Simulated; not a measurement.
**GaH4+ (singlet): PBE, r2SCAN, PBE0 over a scan of the distance H3–H5, cc-pVDZ**

Aim: run GaH4+ (singlet) with these functionals over a scan of the distance H3–H5, and hold them against the top wave-function level at the same points.

Computed with an electronic-structure code, Gaussian basis. Level: cc-pVDZ, all electrons in the functionals.

To be run: PBE, r2SCAN, PBE0, at 0.620 Å; 0.687 Å; 0.765 Å; 0.841 Å; 0.911 Å; 1.035 Å; 1.227 Å; 1.446 Å; 1.662 Å; 2.057 Å; 2.615 Å.

45 further runs of the same task are left out: 24 for a known fault of the program, 16 that didn't finish, 5 set aside as unsound or not needed.

**1. What is computed**

The geometry derives from a PBE0/def2-TZVP stationary point (not a proven minimum). One bond is set to the value named and the two fragments are kept rigid. No spin-orbit coupling is included. The filled d shell of Ga may be among the frozen orbitals whatever the setting's name suggests; the logs give the count.

5 atoms, charge 1, spin multiplicity 1.

Atoms are counted from 1 here; the program's logs count them from 0.

Bond lengths: Ga1–H2 1.527 Å, Ga1–H4 1.527 Å, H3–H5 0.765 Å. Angles: H2–Ga1–H4 169.3°.

No dispersion term is added.

The geometry shown and the zero of energy belong to the point 0.765 Å. The yardstick, FCI, and other wave-function levels (R restricted, U unrestricted, valence and pair active spaces) come from earlier runs.

**2. PBE, 0.620 Å**

The input, in.yaml:

```yaml
crystal:
  periodic: [false, false, false]
  atoms:
    - {symbol: Ga, position_ang: [0.000000, -0.001982, -0.055194]}
    - {symbol: H, position_ang: [0.000000, 1.518691, -0.197915]}
    - {symbol: H, position_ang: [0.000000, 0.380540, 2.106890]}
    - {symbol: H, position_ang: [0.000000, -1.522655, -0.197915]}
    - {symbol: H, position_ang: [0.000000, -0.239460, 2.106890]}
basis:
  gaussian: {orbitals: cc-pVDZ}
total_charge: 1
hamiltonian: {xc: {name: PBE}}
output: {orbitals: {seedname: orbitals}}
```

Launch:

```
dft run in.yaml --threads 1 --pin off --events-out ev --progress --plain --max-ram 2393MiB
```

What it wrote, cut to the lines that bear on the results:

```text
Functional definition: PBE
  name "PBE"
  cite "Perdew, Burke & Ernzerhof, Phys. Rev. Lett. 77, 3865 (1996) doi:10.1103/PhysRevLett.77.3865"
  parent pbe
[...]
610 factors; their error is unknown
[...]
mean field -52424.01455082 eV, -1926.5470004691 hartree, gradient 1.5e-6 eV, S^2 0.000000; 0 other end points of the search recorded, 0 dependent functions left out
reference -52424.01458657 eV, -1926.5470017833 hartree; 17, 17 occupied and 30, 30 virtual orbitals, 610 factors
Total energy: -52424.01458657 eV, -1926.5470017833 hartree
```

Run time: 0.69 s. Hardware: 1 thread of Arm Neoverse V1, shared host.

**3. PBE, 0.687 Å**

The input, in.yaml:

```yaml
crystal:
  periodic: [false, false, false]
  atoms:
    - {symbol: Ga, position_ang: [0.000000, -0.001067, -0.055194]}
    - {symbol: H, position_ang: [0.000000, 1.519606, -0.197915]}
    - {symbol: H, position_ang: [0.000000, 0.381455, 2.106890]}
    - {symbol: H, position_ang: [0.000000, -1.521740, -0.197915]}
    - {symbol: H, position_ang: [0.000000, -0.305545, 2.106890]}
basis:
  gaussian: {orbitals: cc-pVDZ}
total_charge: 1
hamiltonian: {xc: {name: PBE}}
output: {orbitals: {seedname: orbitals}}
```

The command is unchanged.

What it wrote, cut to the lines that bear on the results:

```text
Functional definition: PBE
  name "PBE"
  cite "Perdew, Burke & Ernzerhof, Phys. Rev. Lett. 77, 3865 (1996) doi:10.1103/PhysRevLett.77.3865"
  parent pbe
[...]
610 factors; their error is unknown
[...]
mean field -52424.43984468 eV, -1926.5626297304 hartree, gradient 3.7e-6 eV, S^2 0.000000; 0 other end points of the search recorded, 0 dependent functions left out
reference -52424.43988020 eV, -1926.5626310357 hartree; 17, 17 occupied and 30, 30 virtual orbitals, 610 factors
Total energy: -52424.43988020 eV, -1926.5626310357 hartree
```

It took 0.81 s on 1 thread of Arm Neoverse V1, shared host.

**4. PBE, 0.765 Å**

The input, in.yaml:

```yaml
crystal:
  periodic: [false, false, false]
  atoms:
    - {symbol: Ga, position_ang: [0.000000, 0.000000, -0.055194]}
    - {symbol: H, position_ang: [0.000000, 1.520673, -0.197915]}
    - {symbol: H, position_ang: [0.000000, 0.382522, 2.106890]}
    - {symbol: H, position_ang: [0.000000, -1.520673, -0.197915]}
    - {symbol: H, position_ang: [0.000000, -0.382522, 2.106890]}
basis:
  gaussian: {orbitals: cc-pVDZ}
total_charge: 1
hamiltonian: {xc: {name: PBE}}
output: {orbitals: {seedname: orbitals}}
```

Same command.

What it wrote, cut to the lines that bear on the results:

```text
Functional definition: PBE
  name "PBE"
  cite "Perdew, Burke & Ernzerhof, Phys. Rev. Lett. 77, 3865 (1996) doi:10.1103/PhysRevLett.77.3865"
  parent pbe
[...]
610 factors; their error is unknown
[...]
mean field -52424.61860210 eV, -1926.5691989444 hartree, gradient 1.6e-5 eV, S^2 0.000000; 0 other end points of the search recorded, 0 dependent functions left out
reference -52424.61863735 eV, -1926.5692002399 hartree; 17, 17 occupied and 30, 30 virtual orbitals, 610 factors
Total energy: -52424.61863735 eV, -1926.5692002399 hartree
```

It took 0.84 s on 1 thread of Arm Neoverse V1, shared host.

**5. PBE, 0.841 Å**

The input, in.yaml:

```yaml
crystal:
  periodic: [false, false, false]
  atoms:
    - {symbol: Ga, position_ang: [0.000000, 0.001038, -0.055194]}
    - {symbol: H, position_ang: [0.000000, 1.521711, -0.197915]}
    - {symbol: H, position_ang: [0.000000, 0.383560, 2.106890]}
    - {symbol: H, position_ang: [0.000000, -1.519635, -0.197915]}
    - {symbol: H, position_ang: [0.000000, -0.457440, 2.106890]}
basis:
  gaussian: {orbitals: cc-pVDZ}
total_charge: 1
hamiltonian: {xc: {name: PBE}}
output: {orbitals: {seedname: orbitals}}
```

Launched as before.

What it wrote, cut to the lines that bear on the results:

```text
Functional definition: PBE
  name "PBE"
  cite "Perdew, Burke & Ernzerhof, Phys. Rev. Lett. 77, 3865 (1996) doi:10.1103/PhysRevLett.77.3865"
  parent pbe
[...]
610 factors; their error is unknown
[...]
mean field -52424.58548368 eV, -1926.5679818648 hartree, gradient 8.0e-6 eV, S^2 0.000000; 0 other end points of the search recorded, 0 dependent functions left out
reference -52424.58551875 eV, -1926.5679831537 hartree; 17, 17 occupied and 30, 30 virtual orbitals, 610 factors
Total energy: -52424.58551875 eV, -1926.5679831537 hartree
```

Run time: 0.75 s. Hardware: 1 thread of Arm Neoverse V1, shared host.

From 0.765 Å: +3.2 kJ/mol.

**6. PBE, 0.911 Å**

The input, in.yaml:

```yaml
crystal:
  periodic: [false, false, false]
  atoms:
    - {symbol: Ga, position_ang: [0.000000, 0.001995, -0.055194]}
    - {symbol: H, position_ang: [0.000000, 1.522668, -0.197915]}
    - {symbol: H, position_ang: [0.000000, 0.384517, 2.106890]}
    - {symbol: H, position_ang: [0.000000, -1.518678, -0.197915]}
    - {symbol: H, position_ang: [0.000000, -0.526483, 2.106890]}
basis:
  gaussian: {orbitals: cc-pVDZ}
total_charge: 1
hamiltonian: {xc: {name: PBE}}
output: {orbitals: {seedname: orbitals}}
```

Same command.

What it wrote, cut to the lines that bear on the results:

```text
Functional definition: PBE
  name "PBE"
  cite "Perdew, Burke & Ernzerhof, Phys. Rev. Lett. 77, 3865 (1996) doi:10.1103/PhysRevLett.77.3865"
  parent pbe
[...]
610 factors; their error is unknown
[...]
mean field -52424.44170344 eV, -1926.5626980386 hartree, gradient 7.2e-6 eV, S^2 0.000000; 0 other end points of the search recorded, 0 dependent functions left out
reference -52424.44173846 eV, -1926.5626993256 hartree; 17, 17 occupied and 30, 30 virtual orbitals, 610 factors
Total energy: -52424.44173846 eV, -1926.5626993256 hartree
```

It took 0.69 s on 1 thread of Arm Neoverse V1, shared host.

From 0.765 Å: +17.1 kJ/mol.

**7. PBE, 1.035 Å**

The input, in.yaml:

```yaml
crystal:
  periodic: [false, false, false]
  atoms:
    - {symbol: Ga, position_ang: [0.000000, 0.003689, -0.055194]}
    - {symbol: H, position_ang: [0.000000, 1.524362, -0.197915]}
    - {symbol: H, position_ang: [0.000000, 0.386211, 2.106890]}
    - {symbol: H, position_ang: [0.000000, -1.516984, -0.197915]}
    - {symbol: H, position_ang: [0.000000, -0.648789, 2.106890]}
basis:
  gaussian: {orbitals: cc-pVDZ}
total_charge: 1
hamiltonian: {xc: {name: PBE}}
output: {orbitals: {seedname: orbitals}}
```

Same command.

What it wrote, cut to the lines that bear on the results:

```text
Functional definition: PBE
  name "PBE"
  cite "Perdew, Burke & Ernzerhof, Phys. Rev. Lett. 77, 3865 (1996) doi:10.1103/PhysRevLett.77.3865"
  parent pbe
[...]
610 factors; their error is unknown
[...]
mean field -52424.03740576 eV, -1926.5478403728 hartree, gradient 1.9e-5 eV, S^2 0.000000; 0 other end points of the search recorded, 0 dependent functions left out
reference -52424.03744096 eV, -1926.5478416664 hartree; 17, 17 occupied and 30, 30 virtual orbitals, 610 factors
Total energy: -52424.03744096 eV, -1926.5478416664 hartree
```

It took 0.72 s on 1 thread of Arm Neoverse V1, shared host.

From 0.765 Å: +56.1 kJ/mol.

**8. PBE, 1.227 Å**

The input, in.yaml:

```yaml
crystal:
  periodic: [false, false, false]
  atoms:
    - {symbol: Ga, position_ang: [0.000000, 0.006313, -0.055194]}
    - {symbol: H, position_ang: [0.000000, 1.526986, -0.197915]}
    - {symbol: H, position_ang: [0.000000, 0.388835, 2.106890]}
    - {symbol: H, position_ang: [0.000000, -1.514360, -0.197915]}
    - {symbol: H, position_ang: [0.000000, -0.838165, 2.106890]}
basis:
  gaussian: {orbitals: cc-pVDZ}
total_charge: 1
hamiltonian: {xc: {name: PBE}}
output: {orbitals: {seedname: orbitals}}
```

The command is unchanged.

What it wrote, cut to the lines that bear on the results:

```text
Functional definition: PBE
  name "PBE"
  cite "Perdew, Burke & Ernzerhof, Phys. Rev. Lett. 77, 3865 (1996) doi:10.1103/PhysRevLett.77.3865"
  parent pbe
[...]
610 factors; their error is unknown
[...]
mean field -52423.26508552 eV, -1926.5194581274 hartree, gradient 3.2e-5 eV, S^2 0.000000; 0 other end points of the search recorded, 0 dependent functions left out
reference -52423.26512083 eV, -1926.5194594253 hartree; 17, 17 occupied and 30, 30 virtual orbitals, 610 factors
Total energy: -52423.26512083 eV, -1926.5194594253 hartree
```

It took 0.76 s on 1 thread of Arm Neoverse V1, shared host.

From 0.765 Å: +130.6 kJ/mol.

**9. PBE, 1.446 Å**

The input, in.yaml:

```yaml
crystal:
  periodic: [false, false, false]
  atoms:
    - {symbol: Ga, position_ang: [0.000000, 0.009306, -0.055194]}
    - {symbol: H, position_ang: [0.000000, 1.529979, -0.197915]}
    - {symbol: H, position_ang: [0.000000, 0.391828, 2.106890]}
    - {symbol: H, position_ang: [0.000000, -1.511367, -0.197915]}
    - {symbol: H, position_ang: [0.000000, -1.054172, 2.106890]}
basis:
  gaussian: {orbitals: cc-pVDZ}
total_charge: 1
magnetization: {spin_polarized: true, initial_magnetization: 0}
hamiltonian: {xc: {name: PBE}}
output: {orbitals: {seedname: orbitals}}
```

Same command.

What it wrote, cut to the lines that bear on the results:

```text
Functional definition: PBE
  name "PBE"
  cite "Perdew, Burke & Ernzerhof, Phys. Rev. Lett. 77, 3865 (1996) doi:10.1103/PhysRevLett.77.3865"
  parent pbe
[...]
610 factors; their error is unknown
[...]
mean field -52422.38418723 eV, -1926.4870857125 hartree, gradient 3.0e-5 eV, S^2 0.000000; 0 other end points of the search recorded, 0 dependent functions left out
reference -52422.38422252 eV, -1926.4870870092 hartree; 17, 17 occupied and 30, 30 virtual orbitals, 610 factors
Total energy: -52422.38422252 eV, -1926.4870870092 hartree
```

It took 1.1 s on 1 thread of Arm Neoverse V1, shared host.

From the report: ⟨S²⟩ of the determinant 0.000 (pure singlet: 0.00).

From 0.765 Å: +215.6 kJ/mol.

**10. PBE, 1.662 Å**

The input, in.yaml:

```yaml
crystal:
  periodic: [false, false, false]
  atoms:
    - {symbol: Ga, position_ang: [0.000000, 0.012258, -0.055194]}
    - {symbol: H, position_ang: [0.000000, 1.532931, -0.197915]}
    - {symbol: H, position_ang: [0.000000, 0.394780, 2.106890]}
    - {symbol: H, position_ang: [0.000000, -1.508415, -0.197915]}
    - {symbol: H, position_ang: [0.000000, -1.267220, 2.106890]}
basis:
  gaussian: {orbitals: cc-pVDZ}
total_charge: 1
magnetization: {spin_polarized: true, initial_magnetization: 0}
hamiltonian: {xc: {name: PBE}}
output: {orbitals: {seedname: orbitals}}
```

Launched as before.

What it wrote, cut to the lines that bear on the results:

```text
Functional definition: PBE
  name "PBE"
  cite "Perdew, Burke & Ernzerhof, Phys. Rev. Lett. 77, 3865 (1996) doi:10.1103/PhysRevLett.77.3865"
  parent pbe
[...]
610 factors; their error is unknown
[...]
mean field -52421.60795579 eV, -1926.4585597331 hartree, gradient 4.8e-6 eV, S^2 0.000000; 1 other end points of the search recorded, 0 dependent functions left out
reference -52421.60799171 eV, -1926.4585610532 hartree; 17, 17 occupied and 30, 30 virtual orbitals, 610 factors
Total energy: -52421.60799171 eV, -1926.4585610532 hartree
```

Wall time 3.1 s (1 thread of Arm Neoverse V1, shared host).

From the report: ⟨S²⟩ of the determinant 0.000 (pure singlet: 0.00).

From 0.765 Å: +290.5 kJ/mol.

**11. PBE, 2.057 Å**

The input, in.yaml:

```yaml
crystal:
  periodic: [false, false, false]
  atoms:
    - {symbol: Ga, position_ang: [0.000000, 0.017656, -0.055194]}
    - {symbol: H, position_ang: [0.000000, 1.538329, -0.197915]}
    - {symbol: H, position_ang: [0.000000, 0.400178, 2.106890]}
    - {symbol: H, position_ang: [0.000000, -1.503017, -0.197915]}
    - {symbol: H, position_ang: [0.000000, -1.656822, 2.106890]}
basis:
  gaussian: {orbitals: cc-pVDZ}
total_charge: 1
magnetization: {spin_polarized: true, initial_magnetization: 0}
hamiltonian: {xc: {name: PBE}}
output: {orbitals: {seedname: orbitals}}
```

The command is unchanged.

What it wrote, cut to the lines that bear on the results:

```text
Functional definition: PBE
  name "PBE"
  cite "Perdew, Burke & Ernzerhof, Phys. Rev. Lett. 77, 3865 (1996) doi:10.1103/PhysRevLett.77.3865"
  parent pbe
[...]
610 factors; their error is unknown
[...]
mean field -52420.69670525 eV, -1926.4250718935 hartree, gradient 2.1e-5 eV, S^2 0.561782; 3 other end points of the search recorded, 0 dependent functions left out
reference -52420.69674333 eV, -1926.4250732930 hartree; 17, 17 occupied and 30, 30 virtual orbitals, 610 factors
Total energy: -52420.69674333 eV, -1926.4250732930 hartree
```

Run time: 4.2 s. Hardware: 1 thread of Arm Neoverse V1, shared host.

From the report: ⟨S²⟩ of the determinant 0.562 (pure singlet: 0.00). The determinant is far from a pure spin state, so its energy mixes those of several spin states (harmless only where they are near-degenerate, as at dissociation).

From 0.765 Å: +378.4 kJ/mol.

**12. PBE, 2.615 Å**

The input, in.yaml:

```yaml
crystal:
  periodic: [false, false, false]
  atoms:
    - {symbol: Ga, position_ang: [0.000000, 0.025282, -0.055194]}
    - {symbol: H, position_ang: [0.000000, 1.545955, -0.197915]}
    - {symbol: H, position_ang: [0.000000, 0.407804, 2.106890]}
    - {symbol: H, position_ang: [0.000000, -1.495391, -0.197915]}
    - {symbol: H, position_ang: [0.000000, -2.207196, 2.106890]}
basis:
  gaussian: {orbitals: cc-pVDZ}
total_charge: 1
magnetization: {spin_polarized: true, initial_magnetization: 0}
hamiltonian: {xc: {name: PBE}}
output: {orbitals: {seedname: orbitals}}
```

The command is unchanged.

What it wrote, cut to the lines that bear on the results:

```text
Functional definition: PBE
  name "PBE"
  cite "Perdew, Burke & Ernzerhof, Phys. Rev. Lett. 77, 3865 (1996) doi:10.1103/PhysRevLett.77.3865"
  parent pbe
[...]
610 factors; their error is unknown
[...]
mean field -52420.31456869 eV, -1926.4110286340 hartree, gradient 2.4e-5 eV, S^2 0.860215; 3 other end points of the search recorded, 0 dependent functions left out
reference -52420.31460843 eV, -1926.4110300943 hartree; 17, 17 occupied and 30, 30 virtual orbitals, 610 factors
Total energy: -52420.31460843 eV, -1926.4110300943 hartree
```

Run time: 4 s. Hardware: 1 thread of Arm Neoverse V1, shared host.

From the report: ⟨S²⟩ of the determinant 0.860 (pure singlet: 0.00). The determinant is far from a pure spin state, so its energy mixes those of several spin states (harmless only where they are near-degenerate, as at dissociation).

From 0.765 Å: +415.3 kJ/mol.

**13. r2SCAN, 0.620 Å**

The input, in.yaml:

```yaml
crystal:
  periodic: [false, false, false]
  atoms:
    - {symbol: Ga, position_ang: [0.000000, -0.001982, -0.055194]}
    - {symbol: H, position_ang: [0.000000, 1.518691, -0.197915]}
    - {symbol: H, position_ang: [0.000000, 0.380540, 2.106890]}
    - {symbol: H, position_ang: [0.000000, -1.522655, -0.197915]}
    - {symbol: H, position_ang: [0.000000, -0.239460, 2.106890]}
basis:
  gaussian: {orbitals: cc-pVDZ}
total_charge: 1
hamiltonian: {xc: {name: r2SCAN}}
```

Same command.

What it wrote, cut to the lines that bear on the results:

```text
Functional definition: r2SCAN
  name "r2SCAN"
  cite "Furness, Kaplan, Ning, Perdew & Sun, J. Phys. Chem. Lett. 11, 8208 (2020) doi:10.1021/acs.jpclett.0c02405"
  cite "Furness, Kaplan, Ning, Perdew & Sun, J. Phys. Chem. Lett. 11, 9248 (2020) doi:10.1021/acs.jpclett.0c03077"
  parent r2scan
[...]
610 factors; their error is unknown
[...]
mean field -52431.85912722 eV, -1926.8352833349 hartree, gradient 2.8e-6 eV, S^2 0.000000; 0 other end points of the search recorded, 0 dependent functions left out
reference -52431.85913786 eV, -1926.8352837256 hartree; 17, 17 occupied and 30, 30 virtual orbitals, 610 factors
Total energy: -52431.85913786 eV, -1926.8352837256 hartree
```

Run time: 1.8 s. Hardware: 1 thread of Arm Neoverse V1, shared host.

**14. r2SCAN, 0.687 Å**

The input, in.yaml:

```yaml
crystal:
  periodic: [false, false, false]
  atoms:
    - {symbol: Ga, position_ang: [0.000000, -0.001067, -0.055194]}
    - {symbol: H, position_ang: [0.000000, 1.519606, -0.197915]}
    - {symbol: H, position_ang: [0.000000, 0.381455, 2.106890]}
    - {symbol: H, position_ang: [0.000000, -1.521740, -0.197915]}
    - {symbol: H, position_ang: [0.000000, -0.305545, 2.106890]}
basis:
  gaussian: {orbitals: cc-pVDZ}
total_charge: 1
hamiltonian: {xc: {name: r2SCAN}}
```

The command is unchanged.

What it wrote, cut to the lines that bear on the results:

```text
Functional definition: r2SCAN
  name "r2SCAN"
  cite "Furness, Kaplan, Ning, Perdew & Sun, J. Phys. Chem. Lett. 11, 8208 (2020) doi:10.1021/acs.jpclett.0c02405"
  cite "Furness, Kaplan, Ning, Perdew & Sun, J. Phys. Chem. Lett. 11, 9248 (2020) doi:10.1021/acs.jpclett.0c03077"
  parent r2scan
[...]
610 factors; their error is unknown
[...]
mean field -52432.25795178 eV, -1926.8499398671 hartree, gradient 2.9e-6 eV, S^2 0.000000; 0 other end points of the search recorded, 0 dependent functions left out
reference -52432.25796240 eV, -1926.8499402574 hartree; 17, 17 occupied and 30, 30 virtual orbitals, 610 factors
Total energy: -52432.25796240 eV, -1926.8499402574 hartree
```

Run time: 1.8 s. Hardware: 1 thread of Arm Neoverse V1, shared host.

**15. r2SCAN, 0.765 Å**

The input, in.yaml:

```yaml
crystal:
  periodic: [false, false, false]
  atoms:
    - {symbol: Ga, position_ang: [0.000000, 0.000000, -0.055194]}
    - {symbol: H, position_ang: [0.000000, 1.520673, -0.197915]}
    - {symbol: H, position_ang: [0.000000, 0.382522, 2.106890]}
    - {symbol: H, position_ang: [0.000000, -1.520673, -0.197915]}
    - {symbol: H, position_ang: [0.000000, -0.382522, 2.106890]}
basis:
  gaussian: {orbitals: cc-pVDZ}
total_charge: 1
hamiltonian: {xc: {name: r2SCAN}}
```

The command is unchanged.

What it wrote, cut to the lines that bear on the results:

```text
Functional definition: r2SCAN
  name "r2SCAN"
  cite "Furness, Kaplan, Ning, Perdew & Sun, J. Phys. Chem. Lett. 11, 8208 (2020) doi:10.1021/acs.jpclett.0c02405"
  cite "Furness, Kaplan, Ning, Perdew & Sun, J. Phys. Chem. Lett. 11, 9248 (2020) doi:10.1021/acs.jpclett.0c03077"
  parent r2scan
[...]
610 factors; their error is unknown
[...]
mean field -52432.40716128 eV, -1926.8554232149 hartree, gradient 7.5e-6 eV, S^2 0.000000; 0 other end points of the search recorded, 0 dependent functions left out
reference -52432.40717190 eV, -1926.8554236052 hartree; 17, 17 occupied and 30, 30 virtual orbitals, 610 factors
Total energy: -52432.40717190 eV, -1926.8554236052 hartree
```

It took 2.2 s on 1 thread of Arm Neoverse V1, shared host.

**16. r2SCAN, 0.841 Å**

The input, in.yaml:

```yaml
crystal:
  periodic: [false, false, false]
  atoms:
    - {symbol: Ga, position_ang: [0.000000, 0.001038, -0.055194]}
    - {symbol: H, position_ang: [0.000000, 1.521711, -0.197915]}
    - {symbol: H, position_ang: [0.000000, 0.383560, 2.106890]}
    - {symbol: H, position_ang: [0.000000, -1.519635, -0.197915]}
    - {symbol: H, position_ang: [0.000000, -0.457440, 2.106890]}
basis:
  gaussian: {orbitals: cc-pVDZ}
total_charge: 1
hamiltonian: {xc: {name: r2SCAN}}
output: {forces: true}
```

Same command.

What it wrote, cut to the lines that bear on the results:

```text
Functional definition: r2SCAN
  name "r2SCAN"
  cite "Furness, Kaplan, Ning, Perdew & Sun, J. Phys. Chem. Lett. 11, 8208 (2020) doi:10.1021/acs.jpclett.0c02405"
  cite "Furness, Kaplan, Ning, Perdew & Sun, J. Phys. Chem. Lett. 11, 9248 (2020) doi:10.1021/acs.jpclett.0c03077"
  parent r2scan
[...]
610 factors; their error is unknown
[...]
Atom 1 at     0.000000     1.521711    -0.197915 Å, force    -0.000000    -0.015459    -0.007294 eV/Å
Atom 2 at     0.000000     0.383560     2.106890 Å, force     0.000000    -1.721324    -0.021202 eV/Å
Atom 3 at     0.000000    -1.519635    -0.197915 Å, force    -0.000000     0.017652    -0.038662 eV/Å
Atom 4 at     0.000000    -0.457440     2.106890 Å, force    -0.000000     1.749688    -0.046725 eV/Å
Dipole moment:    -0.000000    -0.003626     0.250868 e Å
```

It took 2 s on 1 thread of Arm Neoverse V1, shared host.

From 0.765 Å: +5.8 kJ/mol.

**17. r2SCAN, 0.911 Å**

The input, in.yaml:

```yaml
crystal:
  periodic: [false, false, false]
  atoms:
    - {symbol: Ga, position_ang: [0.000000, 0.001995, -0.055194]}
    - {symbol: H, position_ang: [0.000000, 1.522668, -0.197915]}
    - {symbol: H, position_ang: [0.000000, 0.384517, 2.106890]}
    - {symbol: H, position_ang: [0.000000, -1.518678, -0.197915]}
    - {symbol: H, position_ang: [0.000000, -0.526483, 2.106890]}
basis:
  gaussian: {orbitals: cc-pVDZ}
total_charge: 1
hamiltonian: {xc: {name: r2SCAN}}
```

Launched as before.

What it wrote, cut to the lines that bear on the results:

```text
Functional definition: r2SCAN
  name "r2SCAN"
  cite "Furness, Kaplan, Ning, Perdew & Sun, J. Phys. Chem. Lett. 11, 8208 (2020) doi:10.1021/acs.jpclett.0c02405"
  cite "Furness, Kaplan, Ning, Perdew & Sun, J. Phys. Chem. Lett. 11, 9248 (2020) doi:10.1021/acs.jpclett.0c03077"
  parent r2scan
[...]
610 factors; their error is unknown
[...]
mean field -52432.17926518 eV, -1926.8470481878 hartree, gradient 1.9e-5 eV, S^2 0.000000; 0 other end points of the search recorded, 0 dependent functions left out
reference -52432.17927579 eV, -1926.8470485779 hartree; 17, 17 occupied and 30, 30 virtual orbitals, 610 factors
Total energy: -52432.17927579 eV, -1926.8470485779 hartree
```

Run time: 1.7 s. Hardware: 1 thread of Arm Neoverse V1, shared host.

From 0.765 Å: +22.0 kJ/mol.

[end of part 1 of 3]
